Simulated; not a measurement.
# CdAg: response to strain, part 2 of 2

CdAg is deformed so: z strained by -4 % at fixed volume. What stress and forces result, by LAPW, PAW and all-electron datasets made for the crystal?

DFT PBE; a database cell (COD). «Crystal datasets» are all-electron PAW datasets made for this crystal.

## (5) All-electron PAW on datasets made for the crystal

File input.yaml:

```yaml
crystal:
  lattice:
    - [3.3986670182, 0.0, 0.0]
    - [0.0, 3.3986670182, 0.0]
    - [0.0, 0.0, 3.1968]
  atoms:
    - { symbol: Cd, position: [0.5, 0.5, 0.5] }
    - { symbol: Ag, position: [0.0, 0.0, 0.0] }
kpoints:
  mp_grid: { grid: [12, 12, 12] }
scf:
  occupations: { method: fermi_dirac, width: 0.05 }
hamiltonian:
  xc: pbe
  pseudopotentials: { kind: all_electron, datasets: crystal }
output:
  forces: true
  stress: true
  eigenvalues: true
  efg: { contact_densities: true }
```

Command:

```console
dft run input.yaml --threads 1 --pin off --max-ram 2048MiB --backend cpu --events-out ev --progress --plain --runs-dir out
```

Output:

```text
hamiltonian.pseudopotentials.datasets: crystal makes datasets for this crystal and solves the spheres of its atoms anew in each pass: cutoff 260.0 eV, the density's 1040.0 eV; for an error of 0.50 meV an atom under PBE, 1.0 meV for the cell; an energy difference from a run of another recipe may be off by several times the error for the cell, under r2SCAN by more, where some 0.1 meV an atom stays at smaller errors; Ag in spheres of 1.376 Å, 11 of its electrons in bands, 8 on its site; Cd in spheres of 1.376 Å, 12 of its electrons in bands, 8 on its site; only band paths and densities of states list, in semicore columns, the levels of the semicore shells that are solved separately: 4s of Ag, 4p of Ag, 4s of Cd, 4p of Cd
Ag, Cd: output.efg is read without spin–orbit coupling, which moves field gradients at and beside such atoms by some per cent and up to a factor of two; PAW files take it under magnetization.noncollinear and magnetization.spin_orbit
Engine: dft
Pseudopotentials: kind: all_electron
Pseudopotential: Cd, paw, valence charge 20, recommended cutoff 260 eV (normal), Koelling and Harmon's equation, gaussian nucleus
Pseudopotential: Ag, paw, valence charge 19, recommended cutoff 260 eV (normal), Koelling and Harmon's equation, gaussian nucleus
Functional definition: PBE
  parameter kappa = 0.804
  parameter beta = 0.06672455060314922
  exchange = pbe_x(kappa = kappa, mu = beta*pi^2/3)
  correlation = pbe_c(beta = beta)
Crystal: 2 atoms, lattice volume = 36.926 Å³
Basis set: ecut = 260 eV, 341 PW (Γ), exchange–correlation on 36×36×36 points (8 copies of the dense FFT grid, shifted against one another)
Bands: 16, of which v1, the nominal top of the filled ones, is band 12 counted from 1 (11 counted from 0)
Symmetry: 16 space group operations
Space group: P4/mmm (ITA 123), of the structure as read, at distance tolerance 3.3e-5 Å
k-points: 196 of 1728
Non-local potential: Cd, projectors of the file, l = 0: 1, l = 1: 1, l = 2: 2
Non-local potential: Ag, projectors of the file, l = 0: 1, l = 1: 1, l = 2: 2
PAW form: soft (Blöchl's): semilocal exchange-correlation on the pseudo side does not see the compensation charge
PAW one-centre angular grid: Cd, 590 points (default); XC on its mesh's 1869 points in the sphere
PAW one-centre angular grid: Ag, 590 points (default); XC on its mesh's 1875 points in the sphere
Initial density: superposition of atomic densities (neutral atoms: chi_scale 0, normalization atom)
Initial wavefunctions: pseudopotential atomic-orbital guess
Functional: x = pbe(κ = 0.804, μ = 0.2195149727645171), c = pbe(β = 0.06672455060314922)
iter 1 solved again at ethr=5.82e-3 eV; its pass at ethr=1.00e-1 eV (dr2=1.34e0 eV) is discarded
SCF iter   1: F=—  HF=-296892.186115 eV  |F-HF|=—  |Δ(HF+E_count)|=         —  Δρ=5.75e-2  dr2=1.32e0  ethr=5.82e-3  ⟨swp⟩=3.0  Hψ=17051  notcnv=0
preconditioner: auto → none  [metal: Δε(μ)=0.051 eV  Ē_g=12.409 eV  σ=0.050 eV  W_gap=0.24  n_scr=6 (ndim 8)  ℏωp=29.3 eV  f_vac=0.000  D(μ)=0.70/eV (n_scr^D=4)  sad-step TF]
SCF iter   2: F=—  HF=-296891.921970 eV  |F-HF|=—  |Δ(HF+E_count)|=   2.64e-1  Δρ=2.44e-2  dr2=2.56e-1  ethr=5.76e-3  ⟨swp⟩=2.1  Hψ=6297  notcnv=0
iter 3 solved again at ethr=8.55e-5 eV; its pass at ethr=1.11e-3 eV (dr2=1.97e-2 eV) is discarded
SCF iter   3: F=—  HF=-296891.835399 eV  |F-HF|=—  |Δ(HF+E_count)|=   8.66e-2  Δρ=6.90e-3  dr2=2.00e-2  ethr=8.55e-5  ⟨swp⟩=2.2  Hψ=13286  notcnv=0  defer=15
SCF iter   4: F=—  HF=-296891.842764 eV  |F-HF|=—  |Δ(HF+E_count)|=   7.36e-3  Δρ=6.63e-3  dr2=1.90e-2  ethr=8.55e-5  ⟨swp⟩=3.1  Hψ=7693  notcnv=0  defer=4
SCF iter   5: F=—  HF=-296891.841457 eV  |F-HF|=—  |Δ(HF+E_count)|=   1.31e-3  Δρ=3.83e-3  dr2=5.22e-3  ethr=8.27e-5  ⟨swp⟩=2.0  Hψ=6062  notcnv=0  defer=1
SCF iter   6: F=—  HF=-296891.842899 eV  |F-HF|=—  |Δ(HF+E_count)|=   1.44e-3  Δρ=4.17e-4  dr2=4.48e-5  ethr=2.27e-5  ⟨swp⟩=3.0  Hψ=6114  notcnv=0  defer=1
SCF iter   7: F=—  HF=-296891.842912 eV  |F-HF|=—  |Δ(HF+E_count)|=   1.28e-5  Δρ=9.56e-5  dr2=1.48e-6  ethr=1.95e-7  ⟨swp⟩=3.0  Hψ=8036  notcnv=0  defer=1
SCF iter   8: F=-296891.842913 eV  HF=-296891.842913 eV  |F-HF|=5.74e-8  |Δ(HF+E_count)|=   1.28e-6  Δρ=9.10e-6  dr2=3.43e-8  ethr=6.45e-9  ⟨swp⟩=3.0  Hψ=6157  notcnv=0
SCF 1 converged in 8 iterations: F = -296891.842919 eV  dr2 = 3.43e-8
  Residual-converged pass: ⟨swp⟩=3.4  Hψ=7646  notcnv=0  max |occ|·‖R‖ = 5.3e-6 eV (tolerance 5.3e-6 eV)  dr2=3.52e-8  dr2_onsite=5.86e-8  max |Δocc| = 1.4e-9
SCF converged after 8 iterations
Free energy (F): -296891.842919 eV
Harris-Foulkes:  -296891.842919 eV  (|F-HF|=5.74e-8)
Internal energy: -296891.837429 eV  (E = F + TS)
E sigma→0 (E₀):  -296891.840174 eV
Entropy (-TS):   -0.005490 eV (-2.745 meV/atom)
Past the cutoff: the bands carry plane waves up to 1.75 times it, of which those up to 1.5 times it add -0.000382 eV an atom, each by itself; the spheres take 0.000443 eV an atom off the energy for waves past 1.75 times it
By the cutoff:   a pressure is off by up to 0.009 GPa (1.2 times the spheres' own share and the shells' term, over an atom's volume, and 0.004 GPa: a bound that held against runs at twice the plane waves)
Past the cutoffs: a stress includes 0.0023 GPa for waves and charges beyond them, in addition to the slope of what the spheres take
In the spheres:  the bands' charges fall short by 4.2e-6 e at most (sound up to 1e-3), those of shells solved beside the bands by 2.9e-7 e (sound up to 5e-4)
Fermi energy:    18.164337 eV
--- Per-component energies (eV) ---
  The terms above E_closure are by the made datasets' own strengths, without shells solved beside the bands.
--- Forces (eV/Å), atoms counted from 1 ---
  atom   1  Cd     0.00000000    -0.00000000     0.00000000
  atom   2  Ag    -0.00000000     0.00000000     0.00000000
  max |Σ_I F_I| component: 2.21e-29 eV/Å
--- Stress (GPa, compression-positive) ---
        4.386770       0.000000       0.000000
        0.000000       4.386770       0.000000
        0.000000       0.000000       4.423804
  P = ⅓ Tr σ = 4.3991 GPa (43.991 kbar)
  It holds what live shells' own plane waves past their cutoff add
--- PAW observables at the nuclei: V_zz in 10²¹ V/m², potentials from the cell's mean, atoms counted from 1 ---
  atom   1  Cd V_zz =    -0.187998   η = 0.0000   by run symmetry: allowed
            electrostatic potential = -7712.838082 V   contact ρ = 1035910.833891 e/Å³
  atom   2  Ag V_zz =    -0.823319   η = 0.0000   by run symmetry: allowed
            electrostatic potential = -7481.968731 V   contact ρ = 948418.179205 e/Å³
--- Band table (eV; the first three rows and the last of 196) ---
  k-point 0: bands = ["8.6772", "8.7526", "9.3626", "9.3742", "9.4721", "9.4721", "12.8592", "13.0284", "13.8182", "13.8723", "13.8723", "22.6284", "22.6284", "24.3585"]
  k-point 1: bands = ["8.7246", "8.7693", "9.3730", "9.4562", "9.4562", "9.4883", "12.8987", "13.0139", "13.8051", "13.8113", "13.8113", "22.8381", "22.8381", "23.4118"]
  k-point 2: bands = ["8.8159", "8.8470", "9.4016", "9.4129", "9.4129", "9.8354", "12.9736", "13.0114", "13.6527", "13.6527", "13.7691", "21.6023", "23.4405", "23.4405"]
  k-point 195: bands = ["8.9215", "8.9215", "9.0019", "9.7842", "9.8824", "12.3575", "12.3575", "12.4427", "14.0451", "14.1982", "20.6192", "22.1147", "22.1610", "22.4268"]
```

It took 24 s on 1 thread of Arm Neoverse V1, shared host; peak memory 0.63 GiB.

Read from it: pressure 4.40 GPa; no gap; Vzz Cd1 -0.19 (η = 0.00), Ag2 -0.82 (η = 0.00) (10²¹ V/m²).

## (6) Stress and forces compared

Stress (GPa, compression positive):

```csv
method,xx,yy,zz,yz,xz,xy
LAPW,4.39,4.39,4.42,0.00,0.00,0.00
PAW,4.40,4.40,4.44,0.00,0.00,0.00
crystal datasets,4.39,4.39,4.42,0.00,0.00,0.00
```

| method | pressure (GPa) | Vzz Cd1 (10²¹ V/m²) | Vzz Ag2 (10²¹ V/m²) | SCF cycles, by the record's count | time |
| --- | --- | --- | --- | --- | --- |
| LAPW | 4.40 | – | – | 10 | 97 s |
| PAW | 4.41 | -0.18 | -0.82 | 6 | 14 s |
| crystal datasets | 4.40 | -0.19 | -0.82 | 8 | 24 s |

## (7) Outcome

What follows sums up all 2 parts.

| quantity | value |
| --- | --- |
| pressure | LAPW 4.40, PAW 4.41, crystal datasets 4.40 GPa |
| largest shear or deviatoric stress (LAPW) | 0.02 GPa |

In words: The largest part of the stress beyond the pressure is 0.02 GPa in size, in the zz component; the atoms are carried along and not relaxed. No run of the undeformed cell stands beside it, so pressure and stress hold what the given cell had before the change, as far as its symmetry allows. PAW: stress within 0.02 GPa of LAPW. Crystal datasets: stress within 0.01 GPa of LAPW.
